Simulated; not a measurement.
Program: an electronic-structure code.

The input (input.yaml):

```yaml
accuracy: low
crystal:
  lattice:
    - [7.003926, 0.0, 0.0]
    - [-0.23352, 7.279608, 0.0]
    - [-0.486813, -1.943806, 7.474159]
  atoms:
    - { symbol: Ca, position: [0.32783815, 0.88558198, 0.66977597] }
    - { symbol: Ca, position: [0.68335495, 0.12691499, 0.34885804] }
    - { symbol: Sc, position: [0.38461401, 0.41668529, 0.66814328] }
    - { symbol: Sc, position: [0.63998162, 0.60828339, 0.33410586] }
    - { symbol: Si, position: [0.213517, 0.11925998, 0.26097453] }
    - { symbol: Si, position: [0.82294857, 0.89741086, 0.71082679] }
    - { symbol: Si, position: [0.14249662, 0.52471546, 0.29784382] }
    - { symbol: Si, position: [0.85586887, 0.47464914, 0.73041727] }
    - { symbol: Si, position: [0.33833777, 0.73444153, 0.06294739] }
    - { symbol: Si, position: [0.64458412, 0.23633642, 0.94015262] }
    - { symbol: H, position: [0.98979038, 0.88135785, 0.31488948] }
    - { symbol: H, position: [0.01613721, 0.17842869, 0.65776181] }
    - { symbol: O, position: [0.68077787, 0.85533796, 0.53366813] }
    - { symbol: O, position: [0.33828114, 0.12666664, 0.4334766] }
    - { symbol: O, position: [0.63713288, 0.42644784, 0.55766027] }
    - { symbol: O, position: [0.31607725, 0.59789491, 0.46132752] }
    - { symbol: O, position: [0.4594293, 0.21341655, 0.8086273] }
    - { symbol: O, position: [0.53925233, 0.72491936, 0.16243617] }
    - { symbol: O, position: [1.02328234, 1.02139564, 0.3222562] }
    - { symbol: O, position: [0.02318427, -0.0061638, 0.69295442] }
    - { symbol: O, position: [0.90024498, 0.57197982, 0.35018599] }
    - { symbol: O, position: [0.00697795, 0.31830149, 0.64695963] }
    - { symbol: O, position: [0.31487839, 0.6380581, 0.84288824] }
    - { symbol: O, position: [0.60671658, 0.30185659, 0.15169007] }
    - { symbol: O, position: [0.15216089, 0.31163072, 0.18851123] }
    - { symbol: O, position: [0.88888889, 0.70150335, 0.75634766] }
    - { symbol: O, position: [0.17033633, 0.64528678, 0.15011161] }
    - { symbol: O, position: [0.74925556, 0.44232458, 0.89454602] }
    - { symbol: O, position: [0.31331851, 0.98050269, 0.09972144] }
    - { symbol: O, position: [0.75111633, 0.04655682, 0.88980451] }
basis:
  ecutwfc: 420.0
kpoints:
  mp_grid: { grid: [2, 2, 2] }
hamiltonian:
  xc: lda
scf:
  occupations: { method: fermi_dirac, width: 0.05 }
  lower_state_search: "off"
  max_iter: 74
md:
  timestep: 0.5
  n_steps: 25
  ensemble: nvt_langevin
  temperature: 1920.0
  initial_velocities: maxwell_boltzmann
  seed: 949188
  temperature_schedule: [{ n_steps: 500, end_temperature: 100.0 }]
```

Launched with:

```bash
$ dft run input.yaml --threads 2 --pin off --max-ram 5120MiB --backend cpu --events-out ev --progress --plain --runs-dir out
```

Q: What happens when this is run?

A: The program refused the input.

```
Error: invalid value for `md.temperature_schedule`: takes 500 steps (the sum of its n_steps), more than the run's md.n_steps: 25 — raise that, or shorten the schedule
```

The LDA dynamics run behind this (30 atoms in its input) lasted 0.12 s of wall time on 2 threads of Arm Neoverse V2, with a peak memory of 0.1 GiB. The host was shared, so the time is rough. The program was a development build.
